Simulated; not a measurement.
# LiMg: a listed cell, distorted in several ways

How do energy, forces, pressure and gap of LiMg change under moves of single atoms, further strains and shifts, distortions that keep the symmetry? Each case is one self-consistent run.

Program: an electronic-structure code. Level of theory: DFT PBE, scalar-relativistic, plane waves, PAW. These are calculated values, not measurements.

## Step 1: The system as given

The structure is cubic, space group Pm-3m (No. 221). Conventional cell: a = 3.415 Å, b = 3.415 Å, c = 3.415 Å, α = 90.00°, β = 90.00°, γ = 90.00°. Li (site symmetry m-3m) is surrounded by 8 Mg at 2.96 Å. Mg (site symmetry m-3m) has 8 Li at 2.96 Å as nearest neighbours.

Coordinates:

```
Li Mg
1.0
     3.41533    0.00000    0.00000
     0.00000    3.41533    0.00000
     0.00000    0.00000    3.41533
Li Mg
1 1
Direct
  0.00000 0.00000 0.00000
  0.50000 0.50000 0.50000
```

The structure comes from the Materials Project (structure only).

## Step 2: A change within a subgroup

Against the listed cell: strain xx, yy, zz, yz, xz, xy = +1.7, +1.7, +3.2, +0.0, +0.0, +0.0 %; atoms moved by 0.25 Å root mean square, at most 0.25 Å.

input.yaml

```yaml
crystal:
  lattice:
    - [3.47430868, 0.0, 0.0]
    - [0.0, 3.47430868, 0.0]
    - [0.0, 0.0, 3.52553857]
  atoms:
    - { symbol: Li, position: [0.0, 0.0, 0.0731994545] }
    - { symbol: Mg, position: [0.5, 0.5, 0.4268005455] }
basis:
  ecutwfc: 420
kpoints:
  mp_grid: { grid: [10, 10, 10] }
hamiltonian:
  xc: pbe
scf:
  occupations: { method: gaussian, width: 0.1 }
output:
  forces: true
  stress: true
  eigenvalues: true
```

Output:

```text
Warning: RAYON_NUM_THREADS=1 ignored (pool sized by the plan → 1); use --threads N
Engine: dft, aarch64-unknown-linux-gnu
Pseudopotentials: kind: paw
Pseudopotential: Li, paw, valence charge 3, recommended cutoff 420 eV (normal), Li.paw
Pseudopotential: Mg, paw, valence charge 10, recommended cutoff 420 eV (normal), Mg.paw
Functional definition: PBE
  parameter kappa = 0.804
  parameter beta = 0.06672455060314922
  exchange = pbe_x(kappa = kappa, mu = beta*pi^2/3)
  correlation = pbe_c(beta = beta)
Crystal: 2 atoms, lattice volume = 42.556 Å³
Basis set: ecut = 420 eV, 815 PW (Γ), exchange–correlation on 48×48×48 points (8 copies of the dense FFT grid, shifted against one another)
Bands: 11, of which v1, the nominal top of the filled ones, is band 7 counted from 1 (6 counted from 0)
Symmetry: 8 space group operations
Space group: P4mm (ITA 99), of the structure as read, at distance tolerance 3.5e-5 Å
k-points: 126 of 1000 (time reversal used)
Non-local potential: Li, projectors of the file, l = 0: 3, l = 1: 2, l = 2: 1
Non-local potential: Mg, projectors of the file, l = 0: 3, l = 1: 2, l = 2: 1
PAW form: soft (Blöchl's): semilocal exchange-correlation on the pseudo side does not see the compensation charge
PAW one-centre angular grid: Li, 110 points (default); XC on 64 Gauss nodes
PAW one-centre angular grid: Mg, 110 points (default); XC on 64 Gauss nodes
Initial density: superposition of atomic densities (neutral atoms: chi_scale 0, normalization atom), corrected by the library's trained network
Initial wavefunctions: pseudopotential atomic-orbital guess
Functional: x = pbe(κ = 0.804, μ = 0.2195149727645171), c = pbe(β = 0.06672455060314922)
SCF iter   1: F=—  HF=-2128.390195 eV  |F-HF|=—  |Δ(HF+E_count)|=         —  Δρ=6.06e-4  dr2=1.92e-4  ethr=1.77e-3  ⟨swp⟩=5.1  Hψ=8240  notcnv=0
preconditioner: auto → none  [metal: Δε(μ)=0.052 eV  Ē_g=7.128 eV  σ=0.100 eV  W_gap=0.28  n_scr=6 (ndim 8)  ℏωp=9.9 eV  f_vac=0.000  D(μ)=0.49/eV (n_scr^D=0)  sad-step TF]
SCF iter   2: F=—  HF=-2128.390026 eV  |F-HF|=—  |Δ(HF+E_count)|=   1.69e-4  Δρ=4.04e-4  dr2=9.21e-5  ethr=1.48e-6  ⟨swp⟩=2.1  Hψ=2918  notcnv=0
SCF iter   3: F=—  HF=-2128.390048 eV  |F-HF|=—  |Δ(HF+E_count)|=   2.23e-5  Δρ=1.96e-4  dr2=6.66e-6  ethr=7.08e-7  ⟨swp⟩=2.6  Hψ=2295  notcnv=0
SCF iter   4: F=—  HF=-2128.390043 eV  |F-HF|=—  |Δ(HF+E_count)|=   5.03e-6  Δρ=8.17e-5  dr2=9.48e-7  ethr=5.12e-8  ⟨swp⟩=2.0  Hψ=2016  notcnv=0
iter 5 did not close the SCF: its close was put off for the readings that it lacked (scf_convergence_deferred on its scf_iter line)
SCF iter   5: F=-2128.390042 eV  HF=-2128.390042 eV  |F-HF|=7.32e-8  |Δ(HF+E_count)|=   1.08e-6  Δρ=1.76e-5  dr2=3.91e-8  ethr=7.29e-9  ⟨swp⟩=2.0  Hψ=1984  notcnv=0
SCF iter   6: F=-2128.390042 eV  HF=-2128.390042 eV  |F-HF|=1.39e-9  |Δ(HF+E_count)|=   4.16e-8  Δρ=2.25e-6  dr2=6.17e-10  ethr=3.01e-10  ⟨swp⟩=3.1  Hψ=5230  notcnv=0
SCF 1 converged in 6 iterations: F = -2128.390042 eV  dr2 = 6.17e-10
SCF converged after 6 iterations
Free energy (F): -2128.390042 eV
Harris-Foulkes:  -2128.390042 eV  (|F-HF|=1.39e-9)
Internal energy: -2128.387603 eV  (E = F + TS)
E sigma→0 (E₀):  -2128.388822 eV
Entropy (-TS):   -0.002439 eV (-1.220 meV/atom)
Fermi energy:    3.419436 eV
--- Per-component energies (eV) ---
  E_band       = -462.882093
  E_kinetic    = 96.141116
  E_local      = -1876.367497  (includes V_loc(G=0)·N_el)
  E_nonlocal   = 62.704768
  E_hartree    = 672.743204
  E_xc         = -38.465476
  E_vxc        = -49.594919  (∫ρ·V_xc dr)
  E_paw        = -313.699357  (= ΣΔE_a)
  E_vpaw       = -41.251018  (= ΣTr[D̂ρ^β])
  E_aug_tail   = 0.000018  (compensation charges beyond the density's cutoff)
  E_ewald      = -731.444378
  E_smearing   = -0.002439  (= −TS)
  E_closure    = -0.000000  (closes the sum)
  Σ components = -2128.390042   (vs F -2128.390042, Δ=0.00e0)
--- Forces (eV/Å), atoms counted from 1 ---
  atom   1  Li     0.00000000     0.00000000    -0.83417537
  atom   2  Mg    -0.00000000     0.00000000     0.83417661
  max |Σ_I F_I| component: 1.24e-6 eV/Å
--- Stress (GPa, compression-positive) ---
        1.279432       0.000000       0.000000
        0.000000       1.279432       0.000000
        0.000000       0.000000      -1.561425
  P = ⅓ Tr σ = 0.3325 GPa (3.325 kbar)
--- Band table (eV; the first three rows and the last of 126) ---
  k-point 0: bands = ["-72.5556", "-42.8652", "-39.3100", "-39.3057", "-39.3057", "-2.0039", "8.1932", "8.2827", "8.2827", "9.0924", "9.1644"]
  k-point 1: bands = ["-72.5555", "-42.8651", "-39.3105", "-39.3057", "-39.3057", "-1.8967", "6.6909", "8.3867", "8.3867", "9.2754", "10.6598"]
  k-point 2: bands = ["-72.5555", "-42.8648", "-39.3117", "-39.3056", "-39.3056", "-1.5776", "4.9715", "8.6949", "8.6949", "9.6035", "12.3075"]
  k-point 125: bands = ["-72.5548", "-42.8611", "-39.3140", "-39.3109", "-39.3109", "4.9888", "4.9888", "5.8469", "6.0072", "6.5665", "6.5665"]
```

It took 4.2 s on 1 thread of an Arm CPU, shared host; peak memory 0.34 GiB.

## Step 3: A distortion of lower symmetry

Against the listed cell: strain xx, yy, zz, yz, xz, xy = +3.4, +3.4, +3.4, +1.0, -1.0, -1.0 %.

input.yaml

```yaml
crystal:
  lattice:
    - [3.5327107546, -0.03415326, -0.03415326]
    - [-0.03415326, 3.5327107546, 0.03415326]
    - [-0.03415326, 0.03415326, 3.5327107546]
  atoms:
    - { symbol: Li, position: [0.0, 0.0, 0.0] }
    - { symbol: Mg, position: [0.5, 0.5, 0.5] }
basis:
  ecutwfc: 420
kpoints:
  mp_grid: { grid: [12, 12, 12] }
hamiltonian:
  xc: pbe
scf:
  occupations: { method: gaussian, width: 0.1 }
output:
  forces: true
  stress: true
  eigenvalues: true
```

Output:

```text
Warning: RAYON_NUM_THREADS=1 ignored (pool sized by the plan → 1); use --threads N
[... 9 set-up lines as earlier in the session ...]
Crystal: 2 atoms, lattice volume = 44.076 Å³
Basis set: ecut = 420 eV, 877 PW (Γ), exchange–correlation on 48×48×48 points (8 copies of the dense FFT grid, shifted against one another)
Bands: 11, of which v1, the nominal top of the filled ones, is band 7 counted from 1 (6 counted from 0)
Symmetry: 12 space group operations
Space group: R-3m (ITA 166), of the structure as read, at distance tolerance 3.5e-5 Å
k-points: 189 of 1728
[... 8 set-up lines as earlier in the session ...]
SCF iter   1: F=—  HF=-2128.589178 eV  |F-HF|=—  |Δ(HF+E_count)|=         —  Δρ=5.03e-4  dr2=7.52e-5  ethr=1.77e-3  ⟨swp⟩=5.1  Hψ=12350  notcnv=0
preconditioner: auto → none  [metal: Δε(μ)=0.012 eV  Ē_g=7.004 eV  σ=0.100 eV  W_gap=0.07  n_scr=6 (ndim 8)  ℏωp=9.7 eV  f_vac=0.000  D(μ)=0.99/eV (n_scr^D=6)  sad-step TF]
SCF iter   2: F=—  HF=-2128.589074 eV  |F-HF|=—  |Δ(HF+E_count)|=   1.04e-4  Δρ=2.88e-4  dr2=3.21e-5  ethr=5.79e-7  ⟨swp⟩=2.0  Hψ=4743  notcnv=0
SCF iter   3: F=—  HF=-2128.589085 eV  |F-HF|=—  |Δ(HF+E_count)|=   1.06e-5  Δρ=1.22e-4  dr2=5.96e-6  ethr=2.47e-7  ⟨swp⟩=2.0  Hψ=3063  notcnv=0  defer=1
SCF iter   4: F=—  HF=-2128.589089 eV  |F-HF|=—  |Δ(HF+E_count)|=   4.29e-6  Δρ=2.68e-5  dr2=1.07e-7  ethr=4.58e-8  ⟨swp⟩=2.5  Hψ=3115  notcnv=0  defer=1
iter 5 did not close the SCF: its close was put off for the readings that it lacked (scf_convergence_deferred on its scf_iter line)
SCF iter   5: F=-2128.589089 eV  HF=-2128.589089 eV  |F-HF|=1.54e-8  |Δ(HF+E_count)|=   1.29e-7  Δρ=7.34e-6  dr2=7.13e-9  ethr=8.21e-10  ⟨swp⟩=2.0  Hψ=2957  notcnv=0  defer=1
SCF iter   6: F=-2128.589089 eV  HF=-2128.589089 eV  |F-HF|=1.33e-9  |Δ(HF+E_count)|=   8.65e-9  Δρ=2.11e-6  dr2=5.68e-10  ethr=5.48e-11  ⟨swp⟩=2.9  Hψ=6889  notcnv=0
SCF 1 converged in 6 iterations: F = -2128.589089 eV  dr2 = 5.68e-10
SCF converged after 6 iterations
Free energy (F): -2128.589089 eV
Harris-Foulkes:  -2128.589089 eV  (|F-HF|=1.33e-9)
Internal energy: -2128.584142 eV  (E = F + TS)
E sigma→0 (E₀):  -2128.586616 eV
Entropy (-TS):   -0.004947 eV (-2.474 meV/atom)
Fermi energy:    3.221503 eV
--- Per-component energies (eV) ---
  E_band       = -465.716430
  E_kinetic    = 95.478685
  E_local      = -1879.438430  (includes V_loc(G=0)·N_el)
  E_nonlocal   = 62.535054
  E_hartree    = 673.223628
  E_xc         = -38.181723
  E_vxc        = -49.212743  (∫ρ·V_xc dr)
  E_paw        = -313.804467  (= ΣΔE_a)
  E_vpaw       = -41.525284  (= ΣTr[D̂ρ^β])
  E_aug_tail   = 0.000010  (compensation charges beyond the density's cutoff)
  E_ewald      = -728.396899
  E_smearing   = -0.004947  (= −TS)
  E_closure    = -0.000000  (closes the sum)
  Σ components = -2128.589089   (vs F -2128.589089, Δ=0.00e0)
--- Forces (eV/Å), atoms counted from 1 ---
  atom   1  Li     0.00000000     0.00000000    -0.00000000
  atom   2  Mg    -0.00000000     0.00000000     0.00000000
  max |Σ_I F_I| component: 1.25e-29 eV/Å
--- Stress (GPa, compression-positive) ---
       -1.866193       0.482358       0.482358
        0.482358      -1.866193      -0.482358
        0.482358      -0.482358      -1.866193
  P = ⅓ Tr σ = -1.8662 GPa (-18.662 kbar)
--- Band table (eV; the first three rows and the last of 189) ---
  k-point 0: bands = ["-72.8088", "-43.0543", "-39.5616", "-39.5616", "-39.5577", "-2.1140", "7.9159", "7.9159", "8.0904", "8.8883", "8.8883"]
  k-point 1: bands = ["-72.8087", "-43.0542", "-39.5618", "-39.5616", "-39.5578", "-2.0398", "6.8127", "7.9901", "8.1082", "8.9697", "10.0556"]
  k-point 2: bands = ["-72.8087", "-43.0540", "-39.5624", "-39.5615", "-39.5580", "-1.8181", "5.3796", "8.2126", "8.3331", "9.2125", "11.3926"]
  k-point 188: bands = ["-72.8082", "-43.0510", "-39.5655", "-39.5655", "-39.5619", "5.3141", "5.4561", "5.5561", "5.5561", "5.7317", "5.7317"]
```

It took 3.8 s on 1 thread of an Arm CPU, shared host; peak memory 0.34 GiB.

## Step 4: A distortion that keeps the symmetry

The change: strain xx, yy, zz, yz, xz, xy = -0.2, -0.2, -0.2, +0.0, +0.0, +0.0 %.

Changes to input.yaml since step 3:

```diff
@@ -2,5 +2,5 @@
   lattice:
-    - [3.5327107546, -0.03415326, -0.03415326]
-    - [-0.03415326, 3.5327107546, 0.03415326]
-    - [-0.03415326, 0.03415326, 3.5327107546]
+    - [3.4082221219, 0.0, 0.0]
+    - [0.0, 3.4082221219, 0.0]
+    - [0.0, 0.0, 3.4082221219]
   atoms:
@@ -20 +20,2 @@
   eigenvalues: true
+  populations: true
```

Output:

```text
Warning: RAYON_NUM_THREADS=1 ignored (pool sized by the plan → 1); use --threads N
[... 9 set-up lines as earlier in the session ...]
Crystal: 2 atoms, lattice volume = 39.590 Å³
Basis set: ecut = 420 eV, 751 PW (Γ), exchange–correlation on 48×48×48 points (8 copies of the dense FFT grid, shifted against one another)
Bands: 11, of which v1, the nominal top of the filled ones, is band 7 counted from 1 (6 counted from 0)
Symmetry: 48 space group operations
Space group: Pm-3m (ITA 221), of the structure as read, at distance tolerance 3.4e-5 Å
k-points: 84 of 1728
[... 8 set-up lines as earlier in the session ...]
SCF iter   1: F=—  HF=-2128.615148 eV  |F-HF|=—  |Δ(HF+E_count)|=         —  Δρ=5.18e-4  dr2=9.44e-5  ethr=1.77e-3  ⟨swp⟩=5.0  Hψ=5481  notcnv=0
preconditioner: auto → none  [insulator: Δε(μ)=0.118 eV  Ē_g=7.483 eV  σ=0.100 eV  W_gap=0.56  n_scr=6 (ndim 8)  ℏωp=10.2 eV  f_vac=0.000  D(μ)=0.70/eV (n_scr^D=0)  ε∞_Penn≈2.9]
SCF iter   2: F=—  HF=-2128.614937 eV  |F-HF|=—  |Δ(HF+E_count)|=   2.11e-4  Δρ=2.45e-4  dr2=1.88e-5  ethr=7.26e-7  ⟨swp⟩=2.0  Hψ=2106  notcnv=0
SCF iter   3: F=—  HF=-2128.614944 eV  |F-HF|=—  |Δ(HF+E_count)|=   6.78e-6  Δρ=8.03e-5  dr2=1.99e-6  ethr=1.44e-7  ⟨swp⟩=2.0  Hψ=1430  notcnv=0  defer=1
iter 4 did not close the SCF: its close was put off for the readings that it lacked (scf_convergence_deferred on its scf_iter line)
SCF iter   4: F=-2128.614946 eV  HF=-2128.614946 eV  |F-HF|=6.45e-8  |Δ(HF+E_count)|=   1.52e-6  Δρ=1.74e-5  dr2=4.98e-8  ethr=1.53e-8  ⟨swp⟩=2.0  Hψ=1265  notcnv=0  defer=3
iter 5 did not close the SCF: its close was put off for the readings that it lacked (scf_convergence_deferred on its scf_iter line)
SCF iter   5: F=-2128.614946 eV  HF=-2128.614946 eV  |F-HF|=3.31e-10  |Δ(HF+E_count)|=   3.88e-8  Δρ=9.85e-7  dr2=1.33e-10  ethr=3.83e-10  ⟨swp⟩=2.0  Hψ=1312  notcnv=0  defer=3
SCF iter   6: F=-2128.614946 eV  HF=-2128.614946 eV  |F-HF|=1.09e-11  |Δ(HF+E_count)|=  2.28e-10  Δρ=1.92e-7  dr2=4.16e-12  ethr=1.02e-12  ⟨swp⟩=2.0  Hψ=3069  notcnv=0
SCF 1 converged in 6 iterations: F = -2128.614946 eV  dr2 = 4.16e-12
SCF converged after 6 iterations
Free energy (F): -2128.614946 eV
Harris-Foulkes:  -2128.614946 eV  (|F-HF|=1.09e-11)
Internal energy: -2128.611473 eV  (E = F + TS)
E sigma→0 (E₀):  -2128.613210 eV
Entropy (-TS):   -0.003472 eV (-1.736 meV/atom)
Fermi energy:    3.843028 eV
--- Per-component energies (eV) ---
  E_band       = -456.001650
  E_kinetic    = 96.531111
  E_local      = -1836.691715  (includes V_loc(G=0)·N_el)
  E_nonlocal   = 62.574340
  E_hartree    = 656.300063
  E_xc         = -38.768439
  E_vxc        = -49.994288  (∫ρ·V_xc dr)
  E_paw        = -313.593132  (= ΣΔE_a)
  E_vpaw       = -41.021315  (= ΣTr[D̂ρ^β])
  E_aug_tail   = 0.000018  (compensation charges beyond the density's cutoff)
  E_ewald      = -754.963720
  E_smearing   = -0.003472  (= −TS)
  E_closure    = 0.000000  (closes the sum)
  Σ components = -2128.614946   (vs F -2128.614946, Δ=0.00e0)
--- Forces (eV/Å), atoms counted from 1 ---
  atom   1  Li    -0.00000000     0.00000000     0.00000000
  atom   2  Mg     0.00000000    -0.00000000     0.00000000
  max |Σ_I F_I| component: 1.47e-29 eV/Å
--- Stress (GPa, compression-positive) ---
        0.556797      -0.000000       0.000000
        0.000000       0.556797      -0.000000
        0.000000       0.000000       0.556797
  P = ⅓ Tr σ = 0.5568 GPa (5.568 kbar)
--- Band table (eV; the first three rows and the last of 84) ---
  k-point 0: bands = ["-71.9956", "-42.2325", "-38.7455", "-38.7455", "-38.7455", "-1.7782", "8.9741", "8.9741", "8.9741", "9.7576", "9.7576"]
  k-point 1: bands = ["-71.9956", "-42.2324", "-38.7460", "-38.7454", "-38.7454", "-1.6994", "7.6763", "9.0543", "9.0543", "9.8434", "11.0825"]
  k-point 2: bands = ["-71.9955", "-42.2320", "-38.7474", "-38.7453", "-38.7453", "-1.4641", "6.1483", "9.2942", "9.2942", "10.0998", "12.6025"]
  k-point 83: bands = ["-71.9946", "-42.2270", "-38.7518", "-38.7518", "-38.7518", "6.1482", "6.1482", "6.1482", "6.4794", "6.4794", "6.4794"]
--- Löwdin populations: 2 sites ---
  site symbol       q [e]
     0     Li      3.1234
     1     Mg      9.2822
  spilling = 0.045726 (of n_electrons = 13.000000)
```

It took 2.2 s on 1 thread of an Arm CPU, shared host; peak memory 0.3 GiB.

Site by site:

```tsv
atom	Löwdin electrons
Li1	3.12
Mg2	9.28
```

The Löwdin counts miss 0.59 of the 13 electrons, which the atomic orbitals do not span, so they are no charges.

## Step 5: A distortion that keeps the symmetry

Against the listed cell: strain xx, yy, zz, yz, xz, xy = +0.2, +0.2, +0.2, +0.0, +0.0, +0.0 %.

Changes to input.yaml since step 4:

```diff
@@ -2,5 +2,5 @@
   lattice:
-    - [3.4082221219, 0.0, 0.0]
-    - [0.0, 3.4082221219, 0.0]
-    - [0.0, 0.0, 3.4082221219]
+    - [3.4218151194, 0.0, 0.0]
+    - [0.0, 3.4218151194, 0.0]
+    - [0.0, 0.0, 3.4218151194]
   atoms:
```

Output:

```text
Warning: RAYON_NUM_THREADS=1 ignored (pool sized by the plan → 1); use --threads N
[... 9 set-up lines as earlier in the session ...]
Crystal: 2 atoms, lattice volume = 40.065 Å³
Basis set: ecut = 420 eV, 751 PW (Γ), exchange–correlation on 48×48×48 points (8 copies of the dense FFT grid, shifted against one another)
Bands: 11, of which v1, the nominal top of the filled ones, is band 7 counted from 1 (6 counted from 0)
[... 2 set-up lines as earlier in the session ...]
k-points: 84 of 1728
[... 8 set-up lines as earlier in the session ...]
SCF iter   1: F=—  HF=-2128.616304 eV  |F-HF|=—  |Δ(HF+E_count)|=         —  Δρ=5.06e-4  dr2=8.67e-5  ethr=1.77e-3  ⟨swp⟩=5.0  Hψ=5480  notcnv=0
preconditioner: auto → none  [insulator: Δε(μ)=0.118 eV  Ē_g=7.428 eV  σ=0.100 eV  W_gap=0.56  n_scr=6 (ndim 8)  ℏωp=10.2 eV  f_vac=0.000  D(μ)=0.70/eV (n_scr^D=0)  ε∞_Penn≈2.9]
SCF iter   2: F=—  HF=-2128.616101 eV  |F-HF|=—  |Δ(HF+E_count)|=   2.03e-4  Δρ=2.41e-4  dr2=1.80e-5  ethr=6.67e-7  ⟨swp⟩=2.0  Hψ=2103  notcnv=0
SCF iter   3: F=—  HF=-2128.616108 eV  |F-HF|=—  |Δ(HF+E_count)|=   7.05e-6  Δρ=8.23e-5  dr2=2.14e-6  ethr=1.38e-7  ⟨swp⟩=2.0  Hψ=1431  notcnv=0  defer=1
iter 4 did not close the SCF: its close was put off for the readings that it lacked (scf_convergence_deferred on its scf_iter line)
SCF iter   4: F=-2128.616110 eV  HF=-2128.616110 eV  |F-HF|=6.83e-8  |Δ(HF+E_count)|=   1.71e-6  Δρ=1.67e-5  dr2=4.29e-8  ethr=1.65e-8  ⟨swp⟩=2.0  Hψ=1262  notcnv=0  defer=2
iter 5 did not close the SCF: its close was put off for the readings that it lacked (scf_convergence_deferred on its scf_iter line)
SCF iter   5: F=-2128.616110 eV  HF=-2128.616110 eV  |F-HF|=2.36e-11  |Δ(HF+E_count)|=   4.24e-8  Δρ=3.05e-7  dr2=1.54e-11  ethr=3.30e-10  ⟨swp⟩=2.0  Hψ=1316  notcnv=0  defer=2
SCF iter   6: F=-2128.616110 eV  HF=-2128.616110 eV  |F-HF|=1.36e-12  |Δ(HF+E_count)|=  4.37e-11  Δρ=5.03e-8  dr2=4.95e-13  ethr=1.00e-12  ⟨swp⟩=2.0  Hψ=2819  notcnv=0
SCF 1 converged in 6 iterations: F = -2128.616110 eV  dr2 = 4.95e-13
SCF converged after 6 iterations
Free energy (F): -2128.616110 eV
Harris-Foulkes:  -2128.616110 eV  (|F-HF|=1.36e-12)
Internal energy: -2128.612605 eV  (E = F + TS)
E sigma→0 (E₀):  -2128.614358 eV
Entropy (-TS):   -0.003505 eV (-1.752 meV/atom)
Fermi energy:    3.771672 eV
--- Per-component energies (eV) ---
  E_band       = -457.121614
  E_kinetic    = 96.407633
  E_local      = -1841.496589  (includes V_loc(G=0)·N_el)
  E_nonlocal   = 62.567843
  E_hartree    = 658.192633
  E_xc         = -38.701356
  E_vxc        = -49.904813  (∫ρ·V_xc dr)
  E_paw        = -313.618120  (= ΣΔE_a)
  E_vpaw       = -41.080967  (= ΣTr[D̂ρ^β])
  E_aug_tail   = 0.000012  (compensation charges beyond the density's cutoff)
  E_ewald      = -751.964662
  E_smearing   = -0.003505  (= −TS)
  E_closure    = -0.000000  (closes the sum)
  Σ components = -2128.616110   (vs F -2128.616110, Δ=0.00e0)
--- Forces (eV/Å), atoms counted from 1 ---
  atom   1  Li    -0.00000000     0.00000000    -0.00000000
  atom   2  Mg     0.00000000    -0.00000000    -0.00000000
  max |Σ_I F_I| component: 7.77e-29 eV/Å
--- Stress (GPa, compression-positive) ---
        0.231068       0.000000       0.000000
        0.000000       0.231068       0.000000
        0.000000       0.000000       0.231068
  P = ⅓ Tr σ = 0.2311 GPa (2.311 kbar)
--- Band table (eV; the first three rows and the last of 84) ---
  k-point 0: bands = ["-72.0895", "-42.3253", "-38.8396", "-38.8396", "-38.8396", "-1.8183", "8.8581", "8.8581", "8.8581", "9.6568", "9.6568"]
  k-point 1: bands = ["-72.0895", "-42.3252", "-38.8401", "-38.8395", "-38.8395", "-1.7399", "7.5765", "8.9377", "8.9377", "9.7420", "10.9631"]
  k-point 2: bands = ["-72.0895", "-42.3249", "-38.8414", "-38.8394", "-38.8394", "-1.5062", "6.0591", "9.1762", "9.1762", "9.9963", "12.4631"]
  k-point 83: bands = ["-72.0886", "-42.3201", "-38.8456", "-38.8456", "-38.8456", "6.0716", "6.0716", "6.0716", "6.3817", "6.3817", "6.3817"]
--- Löwdin populations: 2 sites ---
  site symbol       q [e]
     0     Li      3.1231
     1     Mg      9.2834
  spilling = 0.045659 (of n_electrons = 13.000000)
```

Wall time 2.2 s (1 thread of an Arm CPU, shared host); peak memory 0.3 GiB.

Per atom:

```tsv
atom	Löwdin electrons
Li1	3.12
Mg2	9.28
```

The Löwdin counts miss 0.59 of the 13 electrons, which the atomic orbitals do not span, so they are no charges.

[end of part 1 of 2]
